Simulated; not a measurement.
# Tl: which structure is lowest, part 2 of 3

3 trial structures of Tl are relaxed, then compared.

DFT PBE, scalar-relativistic, plane waves, PAW.

## (7) Full relaxation (candidate B)

The input, input.yaml:

```yaml
crystal:
  lattice:
    - [3.4559983565, 0.0, 0.0]
    - [-1.7279991783, 2.9929823722, 0.0]
    - [0.0, 0.0, 5.525]
  atoms:
    - { symbol: Tl, position: [0.3333333333, 0.6666666667, 0.25] }
    - { symbol: Tl, position: [0.6666666667, 0.3333333333, 0.75] }
basis:
  ecutwfc: 420
kpoints:
  mp_grid: { grid: [18, 18, 10] }
hamiltonian:
  xc: pbe
scf:
  occupations: { method: gaussian, width: 0.1 }
output:
  forces: true
  stress: true
  eigenvalues: true
relax:
  adjacent_minimum: "off"
  f_tol: 0.01
  max_steps: 80
  cell: { stress_tol: 0.05 }
```

Log:

```text
Warning: RAYON_NUM_THREADS=1 ignored (pool sized by the plan → 1); use --threads N
Engine: dft, x86_64-unknown-linux-gnu
Pseudopotentials: kind: paw
Pseudopotential: Tl, paw, valence charge 13, recommended cutoff 420 eV (normal), Tl.paw
Functional definition: PBE
  parameter kappa = 0.804
  parameter beta = 0.06672455060314922
  exchange = pbe_x(kappa = kappa, mu = beta*pi^2/3)
  correlation = pbe_c(beta = beta)
Crystal: 2 atoms, lattice volume = 57.149 Å³
Basis set: ecut = 420 eV, 1105 PW (Γ), exchange–correlation on 48×48×80 points (8 copies of the dense FFT grid, shifted against one another)
Bands: 17, of which v1, the nominal top of the filled ones, is band 13 counted from 1 (12 counted from 0)
Symmetry: 24 space group operations
Space group: P63/mmc (ITA 194), of the structure as read, at distance tolerance 3.9e-5 Å
k-points: 222 of 3240
Non-local potential: Tl, projectors of the file, l = 0: 2, l = 1: 2, l = 2: 2, l = 3: 1
PAW form: soft (Blöchl's): semilocal exchange-correlation on the pseudo side does not see the compensation charge
PAW one-centre angular grid: Tl, 590 points (default); XC on 64 Gauss nodes
Initial density: superposition of atomic densities (neutral atoms: chi_scale 0, normalization atom), corrected by the library's trained network
Initial wavefunctions: pseudopotential atomic-orbital guess
Functional: x = pbe(κ = 0.804, μ = 0.2195149727645171), c = pbe(β = 0.06672455060314922)
SCF iter   1: F=—  HF=-22888.257084 eV  |F-HF|=—  |Δ(HF+E_count)|=         —  Δρ=7.18e-4  dr2=3.90e-4  ethr=1.77e-3  ⟨swp⟩=5.8  Hψ=18503  notcnv=0
preconditioner: auto → Kerker (q_TF=auto, 2.393 Å⁻¹)  [metal: Δε(μ)=0.010 eV  Ē_g=13.777 eV  σ=0.100 eV  W_gap=0.05  n_scr=22 (ndim 8)  ℏωp=25.0 eV  f_vac=0.000  D(μ)=0.92/eV (n_scr^D=2)]
SCF iter   2: F=—  HF=-22888.255289 eV  |F-HF|=—  |Δ(HF+E_count)|=   1.79e-3  Δρ=4.74e-4  dr2=1.84e-4  ethr=1.50e-6  ⟨swp⟩=2.0  Hψ=7782  notcnv=0
SCF iter   3: F=—  HF=-22888.255303 eV  |F-HF|=—  |Δ(HF+E_count)|=   1.36e-5  Δρ=1.61e-4  dr2=2.09e-5  ethr=7.07e-7  ⟨swp⟩=2.0  Hψ=4089  notcnv=0
SCF iter   4: F=—  HF=-22888.255302 eV  |F-HF|=—  |Δ(HF+E_count)|=   7.72e-7  Δρ=5.92e-5  dr2=1.06e-6  ethr=8.02e-8  ⟨swp⟩=2.9  Hψ=6631  notcnv=0
SCF iter   5: F=—  HF=-22888.255304 eV  |F-HF|=—  |Δ(HF+E_count)|=   1.30e-6  Δρ=1.65e-5  dr2=1.28e-7  ethr=4.06e-9  ⟨swp⟩=2.0  Hψ=6625  notcnv=0
SCF iter   6: F=-22888.255304 eV  HF=-22888.255304 eV  |F-HF|=1.28e-8  |Δ(HF+E_count)|=   1.99e-8  Δρ=6.07e-6  dr2=1.83e-8  ethr=3.85e-10  ⟨swp⟩=4.6  Hψ=11554  notcnv=0
SCF 1 converged in 6 iterations: F = -22888.255304 eV  dr2 = 1.83e-8
relax step   1: F+E_penalty+E_count = -22888.25530356 eV  Δ(F+E_penalty+E_count) = +0.000e0 eV  max|allowed force component| = 1.619e-17 eV/Å  Δτ_max = 0.0000 Å  P = +3.230 GPa  Ω = 57.149 Å³  (6 SCF iters, dr2 threshold 1.00e-7 eV, accepted)
Crystal: 2 atoms, lattice volume = 61.753 Å³
Basis set: ecut = 420 eV, 1201 PW (Γ), exchange–correlation on 48×48×80 points (8 copies of the dense FFT grid, shifted against one another)
Initial density: handed on by an earlier stage of this run
Initial wavefunctions: those handed on with the density
iter 1 solved again at ethr=7.02e-6 eV; its pass at ethr=3.10e-3 eV (dr2=1.83e-3 eV) is discarded
SCF iter   1: F=—  HF=-22888.304863 eV  |F-HF|=—  |Δ(HF+E_count)|=         —  Δρ=1.46e-3  dr2=1.97e-3  ethr=7.02e-6  ⟨swp⟩=1.3  Hψ=22907  notcnv=0
preconditioner: auto → Kerker (q_TF=auto, 2.362 Å⁻¹)  [metal: Δε(μ)=0.022 eV  Ē_g=13.496 eV  σ=0.100 eV  W_gap=0.12  n_scr=22 (ndim 8)  ℏωp=24.1 eV  f_vac=0.000  D(μ)=0.86/eV (n_scr^D=2)]
SCF iter   2: F=—  HF=-22888.304342 eV  |F-HF|=—  |Δ(HF+E_count)|=   5.21e-4  Δρ=8.55e-4  dr2=6.27e-4  ethr=7.02e-6  ⟨swp⟩=2.0  Hψ=6439  notcnv=0
SCF iter   3: F=—  HF=-22888.304173 eV  |F-HF|=—  |Δ(HF+E_count)|=   1.69e-4  Δρ=2.22e-4  dr2=2.95e-5  ethr=2.41e-6  ⟨swp⟩=2.9  Hψ=6799  notcnv=0
SCF iter   4: F=—  HF=-22888.304171 eV  |F-HF|=—  |Δ(HF+E_count)|=   1.88e-6  Δρ=3.47e-5  dr2=5.05e-7  ethr=1.14e-7  ⟨swp⟩=2.0  Hψ=6662  notcnv=0
SCF iter   5: F=-22888.304172 eV  HF=-22888.304172 eV  |F-HF|=2.44e-8  |Δ(HF+E_count)|=   7.52e-7  Δρ=6.11e-6  dr2=1.71e-8  ethr=7.69e-10  ⟨swp⟩=5.0  Hψ=15152  notcnv=0
SCF 2 converged in 5 iterations: F = -22888.304172 eV  dr2 = 1.71e-8
relax step   2: F+E_penalty+E_count = -22888.30417201 eV  Δ(F+E_penalty+E_count) = -4.887e-2 eV  max|allowed force component| = 4.395e-17 eV/Å  Δτ_max = 0.0000 Å  P = +0.469 GPa  Ω = 61.753 Å³  energy of the carried Pulay correction = -1.251e-3 eV  (5 SCF iters, dr2 threshold 2.00e-7 eV, accepted)
Crystal: 2 atoms, lattice volume = 62.643 Å³
Basis set: ecut = 420 eV, 1225 PW (Γ), exchange–correlation on 48×48×80 points (8 copies of the dense FFT grid, shifted against one another)
iter 1 solved again at ethr=2.89e-7 eV; its pass at ethr=3.10e-3 eV (dr2=7.51e-5 eV) is discarded
SCF iter   1: F=—  HF=-22888.305972 eV  |F-HF|=—  |Δ(HF+E_count)|=         —  Δρ=2.64e-4  dr2=6.74e-5  ethr=2.89e-7  ⟨swp⟩=2.2  Hψ=24840  notcnv=0
preconditioner: auto → Kerker (q_TF=auto, 2.356 Å⁻¹)  [metal: Δε(μ)=0.061 eV  Ē_g=13.414 eV  σ=0.100 eV  W_gap=0.33  n_scr=22 (ndim 8)  ℏωp=23.9 eV  f_vac=0.000  D(μ)=0.84/eV (n_scr^D=2)]
SCF iter   2: F=—  HF=-22888.305952 eV  |F-HF|=—  |Δ(HF+E_count)|=   1.97e-5  Δρ=1.59e-4  dr2=2.28e-5  ethr=2.59e-7  ⟨swp⟩=2.0  Hψ=6498  notcnv=0
SCF iter   3: F=—  HF=-22888.305947 eV  |F-HF|=—  |Δ(HF+E_count)|=   5.08e-6  Δρ=4.33e-5  dr2=1.46e-6  ethr=8.77e-8  ⟨swp⟩=2.7  Hψ=6724  notcnv=0
SCF iter   4: F=-22888.305947 eV  HF=-22888.305947 eV  |F-HF|=2.49e-8  |Δ(HF+E_count)|=   7.21e-8  Δρ=7.77e-6  dr2=3.67e-8  ethr=7.69e-10  ⟨swp⟩=2.5  Hψ=14332  notcnv=0
SCF 3 converged in 4 iterations: F = -22888.305947 eV  dr2 = 3.67e-8
relax step   3: F+E_penalty+E_count = -22888.30594686 eV  Δ(F+E_penalty+E_count) = -1.775e-3 eV  max|allowed force component| = 2.313e-17 eV/Å  Δτ_max = 0.0000 Å  P = +0.085 GPa  Ω = 62.643 Å³  energy of the carried Pulay correction = -1.475e-3 eV  (4 SCF iters, dr2 threshold 2.00e-7 eV, accepted)
Crystal: 2 atoms, lattice volume = 62.903 Å³
iter 1 solved again at ethr=1.95e-7 eV; its pass at ethr=3.10e-3 eV (dr2=5.08e-5 eV) is discarded
SCF iter   1: F=—  HF=-22888.306125 eV  |F-HF|=—  |Δ(HF+E_count)|=         —  Δρ=9.80e-5  dr2=9.72e-6  ethr=1.95e-7  ⟨swp⟩=3.1  Hψ=24703  notcnv=0
preconditioner: auto → Kerker (q_TF=auto, 2.355 Å⁻¹)  [metal: Δε(μ)=0.066 eV  Ē_g=13.393 eV  σ=0.100 eV  W_gap=0.35  n_scr=22 (ndim 8)  ℏωp=23.9 eV  f_vac=0.000  D(μ)=0.85/eV (n_scr^D=2)]
SCF iter   2: F=—  HF=-22888.306121 eV  |F-HF|=—  |Δ(HF+E_count)|=   4.05e-6  Δρ=6.55e-5  dr2=4.23e-6  ethr=3.74e-8  ⟨swp⟩=1.0  Hψ=3774  notcnv=0
SCF iter   3: F=—  HF=-22888.306121 eV  |F-HF|=—  |Δ(HF+E_count)|=   5.24e-7  Δρ=1.54e-5  dr2=2.46e-7  ethr=1.63e-8  ⟨swp⟩=2.1  Hψ=6649  notcnv=0
SCF iter   4: F=-22888.306121 eV  HF=-22888.306121 eV  |F-HF|=3.25e-9  |Δ(HF+E_count)|=   1.91e-8  Δρ=3.48e-6  dr2=7.14e-9  ethr=2.39e-10  ⟨swp⟩=4.7  Hψ=15277  notcnv=0
SCF 4 converged in 4 iterations: F = -22888.306121 eV  dr2 = 7.14e-9
relax step   4: F+E_penalty+E_count = -22888.30612058 eV  Δ(F+E_penalty+E_count) = -1.737e-4 eV  max|allowed force component| = 7.401e-17 eV/Å  Δτ_max = 0.0000 Å  P = -0.013 GPa  Ω = 62.903 Å³  energy of the carried Pulay correction = -1.539e-3 eV  (4 SCF iters, dr2 threshold 6.21e-8 eV, accepted)
Crystal: 2 atoms, lattice volume = 62.884 Å³
iter 1 solved again at ethr=3.07e-8 eV; its pass at ethr=3.10e-3 eV (dr2=7.99e-6 eV) is discarded
SCF iter   1: F=—  HF=-22888.306153 eV  |F-HF|=—  |Δ(HF+E_count)|=         —  Δρ=2.95e-5  dr2=8.63e-7  ethr=3.07e-8  ⟨swp⟩=3.1  Hψ=24625  notcnv=0
preconditioner: auto → Kerker (q_TF=auto, 2.355 Å⁻¹)  [metal: Δε(μ)=0.063 eV  Ē_g=13.391 eV  σ=0.100 eV  W_gap=0.34  n_scr=22 (ndim 8)  ℏωp=23.9 eV  f_vac=0.000  D(μ)=0.86/eV (n_scr^D=2)]
SCF iter   2: F=—  HF=-22888.306151 eV  |F-HF|=—  |Δ(HF+E_count)|=   2.44e-6  Δρ=2.09e-5  dr2=4.56e-7  ethr=3.32e-9  ⟨swp⟩=1.0  Hψ=3776  notcnv=0
SCF iter   3: F=-22888.306151 eV  HF=-22888.306151 eV  |F-HF|=1.20e-9  |Δ(HF+E_count)|=   2.35e-8  Δρ=2.50e-6  dr2=3.72e-9  ethr=4.29e-11  ⟨swp⟩=3.0  Hψ=16416  notcnv=0
SCF 5 converged in 3 iterations: F = -22888.306151 eV  dr2 = 3.72e-9
relax step   5: F+E_penalty+E_count = -22888.30615083 eV  Δ(F+E_penalty+E_count) = -3.025e-5 eV  max|allowed force component| = 5.551e-17 eV/Å  Δτ_max = 0.0000 Å  P = +0.001 GPa  Ω = 62.884 Å³  energy of the carried Pulay correction = -1.534e-3 eV  (3 SCF iters, dr2 threshold 1.12e-8 eV, accepted)
Initial wavefunctions: pseudopotential atomic-orbital guess (no wavefunctions were taken with the density)
iter 1 solved again at ethr=9.22e-8 eV; its pass at ethr=3.10e-3 eV (dr2=2.40e-5 eV) is discarded
SCF iter   1: F=—  HF=-22888.307508 eV  |F-HF|=—  |Δ(HF+E_count)|=         —  Δρ=1.58e-4  dr2=3.08e-6  ethr=9.22e-8  ⟨swp⟩=3.0  Hψ=28975  notcnv=0
SCF iter   2: F=—  HF=-22888.307514 eV  |F-HF|=—  |Δ(HF+E_count)|=   5.81e-6  Δρ=7.97e-5  dr2=6.03e-7  ethr=1.19e-8  ⟨swp⟩=2.0  Hψ=5995  notcnv=0
SCF iter   3: F=—  HF=-22888.307516 eV  |F-HF|=—  |Δ(HF+E_count)|=   2.05e-6  Δρ=1.47e-5  dr2=3.59e-8  ethr=2.32e-9  ⟨swp⟩=2.0  Hψ=6660  notcnv=0
SCF iter   4: F=—  HF=-22888.307516 eV  |F-HF|=—  |Δ(HF+E_count)|=   9.13e-8  Δρ=6.55e-7  dr2=3.86e-10  ethr=1.38e-10  ⟨swp⟩=3.0  Hψ=6699  notcnv=0
SCF iter   5: F=—  HF=-22888.307516 eV  |F-HF|=—  |Δ(HF+E_count)|=  7.28e-12  Δρ=2.65e-7  dr2=4.28e-11  ethr=1.00e-12  ⟨swp⟩=5.2  Hψ=16422  notcnv=0
SCF iter   6: F=-22888.307516 eV  HF=-22888.307516 eV  |F-HF|=1.46e-11  |Δ(HF+E_count)|=  1.82e-11  Δρ=5.85e-8  dr2=3.89e-12  ethr=1.00e-12  ⟨swp⟩=5.0  Hψ=14313  notcnv=0
SCF 6 converged in 6 iterations: F = -22888.307516 eV  dr2 = 3.89e-12
relax step   6: F+E_penalty+E_count = -22888.30751590 eV  Δ(F+E_penalty+E_count) = -1.365e-3 eV  max|allowed force component| = 5.089e-17 eV/Å  Δτ_max = 0.0000 Å  P = -0.013 GPa  Ω = 62.884 Å³  stress off target by 2.44e-2 GPa  SCF on the basis re-selected at this cell (its energy is not comparable with the rows above)  (6 SCF iters)
basis re-selected at this cell: Δ(F+E_penalty+E_count) = -1.365e-3 eV, ΔP = -0.014 GPa vs the last step (what re-selecting the basis moved, of the pressure what is left beyond the Pulay correction that the steps carried, after the strain that the cell walked since its last selection, with what the two solves' SCF thresholds leave and, on support functions, any second-order correction that the steps lacked; it is no measure of the basis error at this ecutwfc). This SCF's stress stands 2.44e-2 GPa from its target on what of the cell is left free (relax.cell.stress_tol is 5.00e-2 GPa) and its largest allowed force component is 5.09e-17 eV/Å (relax.f_tol is 1.00e-2 eV/Å): within both
SCF converged after 6 iterations
Free energy (F): -22888.307516 eV
Harris-Foulkes:  -22888.307516 eV  (|F-HF|=1.46e-11)
Internal energy: -22888.303209 eV  (E = F + TS)
E sigma→0 (E₀):  -22888.305362 eV
Entropy (-TS):   -0.004307 eV (-2.153 meV/atom)
Fermi energy:    9.129146 eV
--- Per-component energies (eV) ---
  E_band       = -15.158156
  E_kinetic    = 666.030395
  E_local      = -1859.494494  (includes V_loc(G=0)·N_el)
  E_nonlocal   = 634.256951
  E_hartree    = 686.261819
  E_xc         = -461.034046
  E_vxc        = -283.634659  (∫ρ·V_xc dr)
  E_paw        = -20327.888094  (= ΣΔE_a)
  E_vpaw       = -544.839998  (= ΣTr[D̂ρ^β])
  E_aug_tail   = 0.000066  (compensation charges beyond the density's cutoff)
  E_ewald      = -2226.435806
  E_smearing   = -0.004307  (= −TS)
  E_closure    = -0.000000  (closes the sum)
  Σ components = -22888.307516   (vs F -22888.307516, Δ=0.00e0)
--- Forces (eV/Å), atoms counted from 1 ---
  atom   1  Tl    -0.00000000     0.00000000     0.00000000
  atom   2  Tl     0.00000000    -0.00000000    -0.00000000
  max |Σ_I F_I| component: 1.39e-17 eV/Å
--- Stress (GPa, compression-positive) ---
       -0.007633       0.000000       0.000000
        0.000000      -0.007633       0.000000
        0.000000       0.000000      -0.024401
  P = ⅓ Tr σ = -0.0132 GPa (-0.132 kbar)
--- Band table (eV; the first three rows and the last of 222) ---
  k-point 0: bands = ["-2.5115", "-2.3465", "-2.3447", "-2.3447", "-2.3024", "-2.3024", "-2.2675", "-2.2675", "-1.9855", "-1.9855", "-0.3060", "4.1007", "6.6960", "16.3257", "16.3257", "18.2438", "18.2438"]
  k-point 1: bands = ["-2.5061", "-2.3563", "-2.3563", "-2.3478", "-2.3075", "-2.3075", "-2.2479", "-2.2479", "-1.9883", "-1.9883", "-0.2549", "3.7377", "7.1625", "16.3677", "16.3677", "18.1974", "18.1974"]
  k-point 2: bands = ["-2.4903", "-2.3736", "-2.3736", "-2.3529", "-2.3213", "-2.3213", "-2.2075", "-2.2075", "-1.9974", "-1.9974", "-0.1000", "3.0242", "8.1862", "16.4913", "16.4913", "17.2217", "18.0594"]
  k-point 221: bands = ["-2.4755", "-2.4755", "-2.2921", "-2.2921", "-2.2037", "-2.2037", "-2.1810", "-2.1810", "-1.9778", "-1.9778", "4.8577", "4.8577", "8.3399", "8.3399", "9.4074", "9.4074", "16.3530"]
--- Relaxed structure (5 steps of the walk, 5 accepted, 1 SCFs on fresh bases) ---
  F+E_penalty+E_count = -22888.30751590 eV   max|allowed force component| = 5.089e-17 eV/Å   (the final SCF, on the basis selected at the relaxed cell)
  cell:  # Å, volume = 62.8844 Å³
    - [3.584688360665353, 2.994253407185502e-11, 0.0]
    - [-1.7923441803586073, 3.104431184971619, 0.0]
    - [0.0, 0.0, 5.650796327372753]
  atoms:
    - { symbol: Tl, position: [0.33333333333333337, 0.6666666666666669, 0.25000000000000006] }
    - { symbol: Tl, position: [0.6666666666666666, 0.33333333333333337, 0.7500000000000003] }
```

It took 2.7 min on 1 thread of an x86-64 CPU, shared host; peak memory 0.61 GiB.

The steps of the relaxation:

| step | E - E(step 1) (eV/cell) | largest force component (eV/Å) | pressure (GPa) | volume (Å³) |
| --- | --- | --- | --- | --- |
| 1 | 0.0000 | 0.0000 | 3.23 | 57.15 |
| 2 | -0.0489 | 0.0000 | 0.47 | 61.75 |
| 3 | -0.0506 | 0.0000 | 0.08 | 62.64 |
| 4 | -0.0508 | 0.0000 | -0.01 | 62.90 |
| 5 | -0.0508 | 0.0000 | 0.00 | 62.88 |
| 6 | -0.0522 | 0.0000 | -0.01 | 62.88 |

Step 1 is the start. Step 6 repeats the geometry before it on a plane-wave basis chosen anew for that cell, so its energy need not be comparable with the rows above.

|  | before | after | change |
| --- | --- | --- | --- |
| a (Å) | 3.456 | 3.585 | +3.7 % |
| b (Å) | 3.456 | 3.585 | +3.7 % |
| c (Å) | 5.525 | 5.651 | +2.3 % |
| volume (Å³/atom) | 28.57 | 31.44 | +10.0 % |
| shortest distance (Å) | 3.408 | 3.502 | +2.8 % |
| space group (0.01 Å) | P6_3/mmc | P6_3/mmc | same |

Forces and stress were held to the start's 24 operations: a distortion of lower symmetry was not tested.

## (8) Relaxation repeated from the new cell (candidate B)

Changes to input.yaml since step 7:

```diff
@@ -2,5 +2,5 @@
   lattice:
-    - [3.4559983565, 0.0, 0.0]
-    - [-1.7279991783, 2.9929823722, 0.0]
-    - [0.0, 0.0, 5.525]
+    - [3.5846883607, 0.0, 0.0]
+    - [-1.7923441804, 3.104431185, 0.0]
+    - [0.0, 0.0, 5.6507963274]
   atoms:
```

Log, shortened:

```text
Warning: RAYON_NUM_THREADS=1 ignored (pool sized by the plan → 1); use --threads N
[...]
[... 3 set-up lines as earlier in the session ...]
[...]
Crystal: 2 atoms, lattice volume = 62.884 Å³
Basis set: ecut = 420 eV, 1225 PW (Γ), exchange–correlation on 48×48×80 points (8 copies of the dense FFT grid, shifted against one another)
[...]
  F+E_penalty+E_count = -22888.30751590 eV   max|allowed force component| = 5.089e-17 eV/Å   (the final SCF, on the basis selected at the relaxed cell)
  cell:  # Å, volume = 62.8844 Å³
    - [3.584688360690419, 2.8867511375441735e-11, 0.0]
    - [-1.7923441803702096, 3.1044311849938637, 0.0]
    - [0.0, 0.0, 5.6507963274]
  atoms:
    - { symbol: Tl, position: [0.3333333333333333, 0.6666666666666666, 0.24999999999999997] }
    - { symbol: Tl, position: [0.6666666666666665, 0.3333333333333333, 0.7499999999999998] }
```

It took 62 s on 1 thread of an x86-64 CPU, shared host; peak memory 0.61 GiB.

Relaxation path:

```csv
step,energy from step 1 (eV/cell),largest force component (eV/Å),pressure (GPa),volume (Å³)
1,0.0000,0.0000,-0.01,62.88
2,0.0000,0.0000,-0.01,62.88
```

Step 1 is the start. Step 2 repeats the geometry before it on a plane-wave basis chosen anew for that cell, so its energy need not be comparable with the rows above.

|  | before | after | change |
| --- | --- | --- | --- |
| a (Å) | 3.585 | 3.585 | 0.0 % |
| b (Å) | 3.585 | 3.585 | 0.0 % |
| c (Å) | 5.651 | 5.651 | 0.0 % |
| volume (Å³/atom) | 31.44 | 31.44 | 0.0 % |
| shortest distance (Å) | 3.502 | 3.502 | 0.0 % |
| space group (0.01 Å) | P6_3/mmc | P6_3/mmc | same |

Forces and stress were held to the start's 24 operations: a distortion of lower symmetry was not tested.

## (9) Candidate C: structure listed in a database for this formula (P6_3/mmc, No. 194)

It takes space group P6_3/mmc (No. 194, hexagonal). Conventional cell: a = 3.509 Å, b = 3.509 Å, c = 11.266 Å, α = 90.00°, β = 90.00°, γ = 120.00°. Tl (site symmetry -3m) has 12 Tl at 3.47 to 3.51 Å as nearest neighbours. Around Tl (site symmetry -6m2) lie 12 Tl at 3.47 to 3.51 Å.

```cif
data_structure
_symmetry_space_group_name_H-M 'P6_3/mmc'
_symmetry_Int_Tables_number 194
_cell_length_a 3.5086
_cell_length_b 3.5086
_cell_length_c 11.2656
_cell_angle_alpha 90.000
_cell_angle_beta 90.000
_cell_angle_gamma 120.000
_cell_volume 120.11
loop_
_atom_site_label
_atom_site_type_symbol
_atom_site_symmetry_multiplicity
_atom_site_Wyckoff_symbol
_atom_site_fract_x
_atom_site_fract_y
_atom_site_fract_z
_atom_site_occupancy
Tl1 Tl 2 a 0.00000 0.00000 0.00000 1
Tl2 Tl 2 c 0.33333 0.66667 0.25000 1
```

## (10) A first look at the start (candidate C)

The input, input.yaml:

```yaml
crystal:
  lattice:
    - [3.5086375776, 0.0, 0.0]
    - [-1.7543187888, 3.0385692748, 0.0]
    - [0.0, 0.0, 11.26560463]
  atoms:
    - { symbol: Tl, position: [0.0, 0.0, 0.0] }
    - { symbol: Tl, position: [0.33333333, 0.66666667, 0.25] }
    - { symbol: Tl, position: [0.0, 0.0, 0.5] }
    - { symbol: Tl, position: [0.66666667, 0.33333333, 0.75] }
basis:
  ecutwfc: 420
kpoints:
  mp_grid: { grid: [6, 6, 2] }
hamiltonian:
  xc: pbe
scf:
  occupations: { method: gaussian, width: 0.1 }
  lower_state_search: "off"
output:
  forces: true
  stress: true
  eigenvalues: true
```

Log, shortened:

```text
Warning: RAYON_NUM_THREADS=1 ignored (pool sized by the plan → 1); use --threads N
[...]
[... 3 set-up lines as earlier in the session ...]
[...]
Crystal: 4 atoms, lattice volume = 120.105 Å³
Basis set: ecut = 420 eV, 2359 PW (Γ), exchange–correlation on 48×48×160 points (8 copies of the dense FFT grid, shifted against one another)
[...]
--- Forces (eV/Å), atoms counted from 1 ---
  atom   1  Tl     0.00000000    -0.00000000     0.00000000
  atom   2  Tl    -0.00000000    -0.00000000     0.00000000
  atom   3  Tl     0.00000000     0.00000000     0.00000000
  atom   4  Tl     0.00000000     0.00000000     0.00000000
[...]
--- Stress (GPa, compression-positive) ---
        0.410000       0.000000       0.000000
        0.000000       0.410000       0.000000
        0.000000       0.000000       2.311921
  P = ⅓ Tr σ = 1.0440 GPa (10.440 kbar)
--- Band table (eV; the first three rows and the last of 14) ---
[...]
```

It took 7.7 s on 1 thread of an x86-64 CPU, shared host; peak memory 0.48 GiB.

Read-out: pressure 1.0 GPa, largest force 0.00 eV/Å, gap on this mesh none (metal). The gap decides the next run's mesh: 15×15×4 points.

(Continued in part 3 of 3.)
